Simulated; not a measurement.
# TiAl3(101) (I4/mmm bulk, slab 12 Å thick): simulated STM, part 2 of 2

Aim: relax TiAl3(101) (I4/mmm bulk, slab 12 Å thick), then simulate its STM images at several biases.

DFT PBE, scalar-relativistic, plane waves, PAW. Earlier steps stand in the parts before.

### 3 Densities by energy window

The windows are in eV from the zero of bias; a denser mesh resolves them.

input.yaml reads:

```yaml
crystal:
  lattice:
    - [3.82221354, 0.0, 0.0]
    - [-1.91110677, 4.68790512, 0.0]
    - [0.0, 0.0, 32.2156279404]
  atoms:
    - { symbol: Al, position: [0.291548205, 0.58309641, 0.3104083527] }
    - { symbol: Al, position: [0.583096415, 0.16619283, 0.3374928737] }
    - { symbol: Al, position: [0.87464462, 0.74928924, 0.3645773948] }
    - { symbol: Ti, position: [0.166192825, 0.33238565, 0.3916619158] }
    - { symbol: Al, position: [0.457741035, 0.91548207, 0.4187464369] }
    - { symbol: Al, position: [0.74928924, 0.49857848, 0.4458309579] }
    - { symbol: Al, position: [0.04083745, 0.0816749, 0.472915479] }
    - { symbol: Ti, position: [0.3329330205, 0.6654699771, 0.5008958782] }
    - { symbol: Al, position: [0.6252774566, 0.2489388881, 0.5279305495] }
    - { symbol: Al, position: [0.9163159364, 0.8321016202, 0.5559080119] }
    - { symbol: Al, position: [0.2074035748, 0.4147634836, 0.5841519948] }
    - { symbol: Ti, position: [0.5038047747, 1.0065399698, 0.6099041792] }
    - { symbol: Al, position: [0.7961302876, 0.5912933757, 0.6368282396] }
    - { symbol: Al, position: [0.0963591082, 0.193648469, 0.6702477895] }
    - { symbol: Al, position: [0.3815250205, 0.7628058978, 0.6898947283] }
basis:
  ecutwfc: 420.0
  fft_grid_basis: typed
kpoints:
  mp_grid: { grid: [17, 13, 1] }
hamiltonian:
  xc: pbe
  pseudopotentials: { kind: paw }
scf:
  occupations: { method: gaussian, width: 0.1 }
output:
  forces: true
  eigenvalues: true
  band_densities:
    - { e_range: [-2.0, -1.0] }
    - { e_range: [-1.0, -0.5] }
    - { e_range: [-0.5, -0.25] }
    - { e_range: [-0.25, 0.0] }
    - { e_range: [0.0, 0.25] }
    - { e_range: [0.25, 0.5] }
    - { e_range: [0.5, 1.0] }
    - { e_range: [1.0, 1.5] }
  band_residual_tolerance: 1.0e-05
  write_potential: true
  elf: true
  write_density: true
  volumetric_format: npy
efield:
  axis: 3
  dipole_correction: true
  ramp_width: 0.04
checkpoint:
  read: start.run
  write: ck
  compress: false
  write_wavefunctions: false
  write_every: 100000
```

Launch:

```bash
$ dft run input.yaml --threads 2 --pin off --max-ram 4423MiB --backend cpu --events-out ev --progress --plain --runs-dir out
```

The program printed:

```text
Warning: RAYON_NUM_THREADS=2 ignored (pool sized by the plan → 2); use --threads N
Engine: dft, x86_64-unknown-linux-gnu
Pseudopotentials: kind: paw
Pseudopotential: Al, paw, valence charge 3, recommended cutoff 420 eV (normal), Al.paw
Pseudopotential: Ti, paw, valence charge 12, recommended cutoff 420 eV (normal), Ti.paw
Functional definition: PBE
  parameter kappa = 0.804
  parameter beta = 0.06672455060314922
  exchange = pbe_x(kappa = kappa, mu = beta*pi^2/3)
  correlation = pbe_c(beta = beta)
Crystal: 15 atoms, lattice volume = 577.245 Å³
Basis set: ecut = 420 eV, 11391 PW (Γ), exchange–correlation on 54×72×432 points (8 copies of the dense FFT grid, shifted against one another)
Bands: 51, of which v1, the nominal top of the filled ones, is band 36 counted from 1 (35 counted from 0)
Symmetry: 1 space group operations
Space group: P1 (ITA 1), of the structure as read, at distance tolerance 8.3e-5 Å
k-points: 111 of 221 (time reversal used)
Non-local potential: Al, projectors of the file, l = 0: 2, l = 1: 2, l = 2: 1
Non-local potential: Ti, projectors of the file, l = 0: 3, l = 1: 2, l = 2: 3, l = 3: 1
PAW form: soft (Blöchl's): semilocal exchange-correlation on the pseudo side does not see the compensation charge
PAW one-centre angular grid: Al, 110 points (default); XC on 64 Gauss nodes
PAW one-centre angular grid: Ti, 590 points (default); XC on 64 Gauss nodes
Initial density: read from a saved state, or passed on in memory by an earlier SCF of this step, an earlier step, the calling program or the single point that the run made first
Stability of the state it starts from, as read at its close in the unpolarized treatment: not read negative (Ritz values of 1 − χ₀K, real part plus size of imaginary part, from 1.2 to 1.7, by its mixing steps under no symmetry)
Initial wavefunctions: pseudopotential atomic-orbital guess
Functional: x = pbe(κ = 0.804, μ = 0.2195149727645171), c = pbe(β = 0.06672455060314922)
iter 1 solved again at ethr=4.39e-6 eV; its pass at ethr=3.10e-3 eV (dr2=3.16e-3 eV) is discarded
SCF iter   1: F=—  HF=-13950.344913 eV  |F-HF|=—  |Δ(HF+E_count)|=         —  Δρ=3.31e-4  dr2=2.13e-3  ethr=4.39e-6  p=0.001 e·Å  D=3.92e-4 V/Å  ΔV_dip=-0.01 eV  dr2_dipole=3.04e-4  V_vac-E_F(+/−)=4.57/4.58 eV  ⟨swp⟩=3.6  Hψ=44598  notcnv=0
efield: sawtooth ramp at fractional position 0.9800 (handed on by an earlier solve), width 0.0400; the density the first Hamiltonian is built on has a dipole p = 0.001 e·Å; the dipole correction subtracts the counter field D = 3.92e-4 V/Å, which shifts the + side's vacuum level by -0.01 eV against the − side's; the planar-averaged density in the ramp window peaks in size at 5.9e-7 e/Å³
preconditioner: auto → LDOS  [metal: Δε(μ)=0.007 eV  Ē_g=5.153 eV  σ=0.100 eV  W_gap=0.04  n_scr=76 (ndim 8)  ℏωp=10.7 eV  f_vac=0.501  D(μ)=9.41/eV (n_scr^D=38)  β→1.0]
SCF iter   2: F=—  HF=-13950.344740 eV  |F-HF|=—  |Δ(HF+E_count)|=   1.73e-4  Δρ=1.40e-4  dr2=1.44e-4  ethr=2.95e-6  p=0.002 e·Å  D=4.79e-4 V/Å  ΔV_dip=-0.02 eV  dr2_dipole=8.36e-6  V_vac-E_F(+/−)=4.57/4.58 eV  ⟨swp⟩=2.3  Hψ=8738  notcnv=0
SCF iter   3: F=—  HF=-13950.344726 eV  |F-HF|=—  |Δ(HF+E_count)|=   1.39e-5  Δρ=3.52e-5  dr2=1.59e-5  ethr=2.00e-7  p=0.002 e·Å  D=4.73e-4 V/Å  ΔV_dip=-0.02 eV  dr2_dipole=8.28e-8  V_vac-E_F(+/−)=4.57/4.58 eV  ⟨swp⟩=3.0  Hψ=12132  notcnv=0
SCF iter   4: F=—  HF=-13950.344714 eV  |F-HF|=—  |Δ(HF+E_count)|=   1.27e-5  Δρ=9.09e-6  dr2=1.31e-6  ethr=2.21e-8  p=0.002 e·Å  D=4.73e-4 V/Å  ΔV_dip=-0.02 eV  dr2_dipole=5.77e-8  V_vac-E_F(+/−)=4.57/4.58 eV  ⟨swp⟩=2.5  Hψ=8730  notcnv=0
SCF iter   5: F=-13950.344714 eV  HF=-13950.344714 eV  |F-HF|=3.56e-8  |Δ(HF+E_count)|=   3.42e-7  Δρ=2.68e-6  dr2=9.39e-8  ethr=1.39e-10  p=0.002 e·Å  D=4.74e-4 V/Å  ΔV_dip=-0.02 eV  dr2_dipole=6.86e-10  V_vac-E_F(+/−)=4.57/4.58 eV  ⟨swp⟩=31.4  Hψ=61727  notcnv=0
SCF 1 converged in 5 iterations: F = -13950.344714 eV  dr2 = 9.39e-8
WARN: The input density's exchange-correlation potential varies sharply where the density is thin. Do not read a vacuum level from v_tot or v_xc, or from such a field of the output density. On a cell that repeats whose density bears no net charge and no dipole along the vacuum's axis use v_es (v_loc + v_h of the components); under efield.dipole_correction with no amplitude use v_es + v_field, which holds any external_charges[].barrier, or the levels of the report's work_function block, which leave it out; under a non-zero efield.amplitude the vacuum is tilted and has no level; on a cell that repeats and bears such a dipole with no correction it is tilted too, and efield.dipole_correction with no amplitude gives each side of its ramp a level where efield: is served; in a cell that repeats whose density bears a net charge (total_charge, or a fill off its count) it is curved and has none; of a slab under crystal.periodic whose density bears no net charge use v_es, which has a level on each side, short of where the two are joined; of another it falls or rises all the way out and has none; of a slab beside external_charges read slab_vacuum_level instead, which it has where they leave it neutral. The grid or the basis barely resolves most such structure, and the values can differ between equally converged runs; as a rule a tighter scf.convergence.dr2_threshold does not remove it. Where the density itself ripples (under the LDA too) a higher basis.ecutwfc lessens it. The files hold the spikes' plane waves up to the density's cutoff. Files: v_tot and the like, and their columns of v_z.tsv (output.write_potential); v_xc and the like, and their columns of v_comp_z.tsv (output.write_potential_components); where files of the output density stand in their place, no point of their own thin density is over the threshold below, and this is of outcome.potential() and, of a run that writes arrays (npy), the arrays of these names. Measured: with its Gaussian average of σ = 0.25 Å subtracted twice, the exchange-correlation potential is over 0.1 eV at 187 of the grid points where the equally averaged density (valence and model cores) is under 1e-3 e/Å³, and 0.199 eV at the most among them, at an averaged density of 1.2e-6 e/Å³. See output.write_potential in the manual, Limitations
SCF converged after 5 iterations
Free energy (F): -13950.344714 eV
Harris-Foulkes:  -13950.344714 eV  (|F-HF|=3.56e-8)
Internal energy: -13950.297751 eV  (E = F + TS)
E sigma→0 (E₀):  -13950.321232 eV
Entropy (-TS):   -0.046963 eV (-3.131 meV/atom)
Fermi energy:    1.170170 eV
Dipole field:    D = 0.000454 V/Å  (p = 0.001447 e·Å, saw-weighted, corrected)
Work function:   Φ+ = 4.5681 eV   Φ− = 4.5827 eV
Levels:          The Fermi level and band energies are counted from a zero that moves with the ramp; work functions are not
--- Per-component energies (eV) ---
  E_band       = -1004.720091
  E_kinetic    = 1088.738488
  E_local      = -57953.230837  (includes V_loc(G=0)·N_el)
  E_nonlocal   = 152.690023
  E_hartree    = 28488.362415
  E_xc         = -766.757408
  E_vxc        = -709.907333  (∫ρ·V_xc dr)
  E_paw        = -8753.544466  (= ΣΔE_a)
  E_vpaw       = -559.695601  (= ΣTr[D̂ρ^β])
  E_aug_tail   = 0.000339  (compensation charges beyond the density's cutoff)
  E_efield     = 0.000000  (sawtooth field / dipole correction)
  E_vefield    = -0.001086  (∫n·V_field dr)
  E_ewald      = 23793.443695
  E_smearing   = -0.046963  (= −TS)
  E_closure    = -0.000000  (closes the sum)
  Σ components = -13950.344714   (vs F -13950.344714, Δ=0.00e0)
--- Forces (eV/Å), atoms counted from 1 ---
  atom   1  Al    -0.00006844     0.08584592     0.21910479
  atom   2  Al     0.00029521    -0.34599175    -0.69602701
  atom   3  Al    -0.00061843     0.04928811     0.03318489
  atom   4  Ti    -0.00059544     0.08940860     0.38960393
  atom   5  Al     0.00136863     0.05518161    -0.15652454
  atom   6  Al     0.00251385     0.03109246     0.01295916
  atom   7  Al     0.00708350     0.03532911     0.19729214
  atom   8  Ti     0.00035200     0.01450186    -0.00417698
  atom   9  Al    -0.01732885     0.00480212     0.01820125
  atom  10  Al     0.00410694     0.00245751     0.00019700
  atom  11  Al     0.01285595    -0.01897960    -0.00560705
  atom  12  Ti    -0.01219917    -0.00633797    -0.00304477
  atom  13  Al    -0.00895047    -0.00804817    -0.01405492
  atom  14  Al     0.00953927     0.00935111    -0.00343193
  atom  15  Al     0.00164555     0.00208555     0.01235335
  max |Σ_I F_I| component: 2.93e-5 eV/Å
--- Band table (eV; the first three rows and the last of 111) ---
  k-point 0: bands = ["-55.3810", "-55.3218", "-55.2463", "-31.7246", "-31.6622", "-31.6502", "-31.6393", "-31.6128", "-31.5757", "-31.5700", "-31.5466", "-31.5235", "-8.7257", "-8.1760", "-7.3081", "-6.3643", "-4.8546", "-3.4848", "-2.4409", "-2.1222", "-2.0409", "-1.6013", "-1.4454", "-1.0931", "-0.9937", "-0.5913", "-0.5057", "0.0798", "0.2539", "0.2974", "0.3355", "0.3858", "0.6072", "0.8081", "1.0206", "1.1174", "1.3091", "1.6166", "2.4824", "2.5879", "3.0260", "3.0831", "3.1887", "3.3890", "3.4295", "3.5299", "3.6682", "3.8379", "3.9398", "4.2172", "4.3359"]
  k-point 1: bands = ["-55.3810", "-55.3218", "-55.2463", "-31.7246", "-31.6622", "-31.6502", "-31.6394", "-31.6128", "-31.5758", "-31.5700", "-31.5466", "-31.5236", "-8.6854", "-8.1367", "-7.2709", "-6.3303", "-4.8417", "-3.5745", "-2.9155", "-2.5948", "-1.8853", "-1.7661", "-1.2990", "-1.0443", "-0.9362", "-0.3884", "-0.1349", "0.0877", "0.2362", "0.2895", "0.3866", "0.3994", "0.5855", "0.8959", "0.9862", "1.0382", "1.3543", "1.6277", "2.4502", "2.6030", "2.9370", "3.0998", "3.2170", "3.2395", "3.4248", "3.4689", "3.6243", "3.9221", "3.9665", "4.2941", "4.3830"]
  k-point 2: bands = ["-55.3810", "-55.3218", "-55.2463", "-31.7246", "-31.6622", "-31.6502", "-31.6396", "-31.6129", "-31.5760", "-31.5701", "-31.5467", "-31.5238", "-8.5649", "-8.0196", "-7.1606", "-6.2290", "-4.8358", "-3.9944", "-3.3237", "-3.1954", "-2.4288", "-2.1595", "-1.2356", "-0.6268", "-0.5112", "-0.2205", "0.0668", "0.1094", "0.2221", "0.4584", "0.4904", "0.5212", "0.6712", "0.9182", "0.9339", "1.1284", "1.3802", "1.6734", "2.3580", "2.6055", "2.7240", "2.9503", "2.9944", "3.3066", "3.4999", "3.5038", "3.6261", "3.9238", "4.1728", "4.4520", "4.4550"]
  k-point 110: bands = ["-55.3798", "-55.3206", "-55.2450", "-31.7217", "-31.6884", "-31.6476", "-31.6384", "-31.6374", "-31.5737", "-31.5734", "-31.5673", "-31.5215", "-6.3762", "-5.8831", "-5.2876", "-5.0726", "-4.8419", "-4.4210", "-3.9438", "-3.3020", "-2.9439", "-2.9041", "-2.6088", "-2.0258", "-1.7704", "-1.5758", "-1.2490", "-1.0967", "-0.9470", "-0.5590", "-0.2621", "-0.0673", "0.1867", "0.3852", "0.5549", "0.6671", "1.0327", "1.3442", "1.9059", "2.0095", "2.5879", "2.8273", "2.9443", "2.9861", "3.0753", "3.1238", "3.3259", "3.4812", "3.6676", "4.1027", "4.1968"]
--- Band densities, each state counted as filled ---
  window                                       electrons  max residual (eV)  cut levels
  e_range: [-2, -1]                             8.244344             3.5e-9           0
  e_range: [-1, -0.5]                           5.276018             3.5e-9           0
  e_range: [-0.5, -0.25]                        3.085973             4.1e-9           0
  e_range: [-0.25, 0]                           2.841629             5.4e-9           0
  e_range: [0, 0.25]                            2.235294             4.7e-6           0
  e_range: [0.25, 0.5]                          1.674208             3.5e-6           0
  e_range: [0.5, 1]                             2.787330             3.2e-6           0
  e_range: [1, 1.5]                             3.855204             3.5e-6           0
```

Wall time 4 min (2 threads of Intel Xeon Platinum 8259CL at 2.50GHz (Skylake/Cascade Lake), shared host); peak memory 2.4 GiB.

From the log: work function 4.57 eV.

band_densities.tsv:

```
# window	n_electrons	max_residual_ev	n_cut_levels
# fermi_ev = 1.170170
# range_zeros_ev = 1.170170
# range_zeros_ev: from where a range's energies are measured, in spin up and in spin down where the run solves two channels
e_range_-2_-1	8.244344	3.528e-9	0
e_range_-1_-0.5	5.276018	3.504e-9	0
e_range_-0.5_-0.25	3.085973	4.112e-9	0
e_range_-0.25_0	2.841629	5.417e-9	0
e_range_0_0.25	2.235294	4.716e-6	0
e_range_0.25_0.5	1.674208	3.507e-6	0
e_range_0.5_1	2.787330	3.243e-6	0
e_range_1_1.5	3.855204	3.496e-6	0
```

### 4 STM images

Tersoff–Hamann simulation (s-wave tip); biases are sample biases.

Images at several biases, each described by its contrast.

| bias | set point (e/Å³) | corrugation | brightest over |
| --- | --- | --- | --- |
| −2.00 V | 1.6 × 10⁻⁴ | 54 pm | top Al atoms |
| −1.00 V | 1.4 × 10⁻⁴ | 56 pm | top Al atoms |
| −0.50 V | 8.9 × 10⁻⁵ | 68 pm | top Al atoms |
| −0.25 V | 4.3 × 10⁻⁵ | 71 pm | top Al atoms |
| +0.25 V | 2.8 × 10⁻⁵ | 49 pm | points between Al and Ti atoms (bridge) |
| +0.50 V | 5.3 × 10⁻⁵ | 52 pm | points between Al and Ti atoms (bridge) |
| +1.00 V | 1.2 × 10⁻⁴ | 73 pm | top Al atoms |
| +1.50 V | 1.8 × 10⁻⁴ | 77 pm | top Al atoms |

The slab has states at the Fermi level, though not all of them need reach the top face. Its work function (top face) is 4.57 eV.

Constant-current image at a set point of 4.3 × 10⁻⁵ e/Å³, bias −0.25 V (filled states), over one surface cell. Columns run along a, rows up along b; exposed atoms at Al (0.38, 0.76), Al (0.10, 0.19), Al (0.80, 0.59), Ti (0.50, 0.01).

Ten even steps from ' ' (0.00 pm) to '@' (71.06 pm):
```
%%%%%%%%%%%%%%@@@@@@@@@@@@%%%%%%%%%%%%%%
%%%%@@@@@@@@@@@@@@@@@@@@@@@@@@@@@@%%%%%%
@@@@@@@@@@@@@@@@@@@@@@@@@@@@@@@@@@@@@@@@
@@@@@@@@@@@@@@@@@@@@@@@@@@@@@@@@@@@@@@@@
%%%%@@@@@@@@@@@@@@@@@@@@@@%%%%%%%%%%%%%%
%%%%%%%%@@@@@@@@@@@@@@%%%%%%%%%%%%%%%%%%
########%%%%%%%%%%##########**********##
****################********++++++++****
==++++++++++++++++++======----------====
====================----::::::::::::----
::--------------::::....          ....::
::::--------::::::....            ....::
--------------::::::..............::::::
--========--------::::::::::::::::------
++++++++++++++++++++========++++++++++++
****************************************
########################################
%%%%%%%%%%%%%%%%%%%%%%%%%%%%%%%%%%%%%%%%
```

The brightest spots lie over the top Al atoms; the darkest points are over hollow sites. The corrugation is 71 pm at a mean tip height of 3.4 Å.

Constant-current image at a set point of 8.4 × 10⁻⁵ e/Å³, bias +0.25 V (empty states), over one surface cell. Columns run along a, rows up along b; exposed atoms at Al (0.38, 0.76), Al (0.10, 0.19), Al (0.80, 0.59), Ti (0.50, 0.01).

Ten even steps from ' ' (0.00 pm) to '@' (66.29 pm):
```
@@@@@@@@@@@@@@@@@@@@@@@@@@@@@@@@@@@@@@@@
@@@@@@@@@@@@@@@@@@@@@@@@@@@@@@@@@@@@@@@@
@@@@@@@@@@@@@@@@@@@@@@@@@@@@@@@@@@@@@@@@
@@@@@@@@@@@@@@@@@@@@@@@@@@@@@@@@@@@@@@@@
%%%%%%%%%%@@@@@@@@@@%%%%%%%%%%%%%%%%%%%%
####%%%%%%%%%%%%%%%%%%%%################
**********######**********++++++++++++++
++++++++**********++++++++==============
----================----::::::::::::::--
------========------::::............::::
--------==------::::....          ....::
----========------::....        ....::--
==++++++++++====----::::::::::::----====
++++****++++++++====----------======++++
############********++++++++**********##
####################********############
%%%%%%%%%%%%%%%%%%%%%%%%%%%%%%%%%%%%%%%%
@@@@@@@@@@@@@@@@@@@@@@@@@@@@@@@@@@@@@@@@
```

The brightest spots lie over points between Al and Ti atoms (bridge); the darkest points are over hollow sites. The corrugation is 66 pm at a mean tip height of 3.0 Å.

### 5 Decay, spin and depth

Decay of the current with height.

Near 4 Å the plane average falls as exp(−2.30 z/Å), a factor of 10 per ångström, which gives an apparent barrier of 5.0 eV (0.952 eV Å² times the slope squared). The vacuum level lies 4.57 eV above zero bias.

Shares of each window's states by atomic plane (%), top plane first:

```
  window (eV)  states  1 Al  2 Al  3 Al  4 Ti  5 Al  6 Al  7 Al  8 Ti
     -2 to -1    8.24     6     4     7     9     6     6     7    10
   -1 to -0.5    5.28     8     4     7    11     5     5     6    10
-0.5 to -0.25    3.09    10     4     8    11     4     3     4    10
  -0.25 to +0    2.84    10     4     8    11     4     3     4     7
  +0 to +0.25    2.24     8     3     8    12     5     3     5    11
+0.25 to +0.5    1.67     7     3     7    12     4     2     6    16
   +0.5 to +1    2.79    13     4     6    12     4     2     3     9
   +1 to +1.5    3.86     8     4     6    12     5     3     5    13
```

### 6 What came out

What follows sums up all 2 parts.

| quantity | value |
| --- | --- |
| work function, top face | 4.57 eV |
| gap of the slab on its mesh | none (metal) |
| corrugation at −0.25 V, tip 3.4 Å up | 71 pm |
| corrugation at +0.25 V, tip 3.0 Å up | 66 pm |

At −0.25 V the brightest spots lie over the top Al atoms; the darkest points are over hollow sites. At +0.25 V the brightest spots lie over points between Al and Ti atoms (bridge); the darkest points are over hollow sites. The model has an s-wave tip and no tip-sample forces.
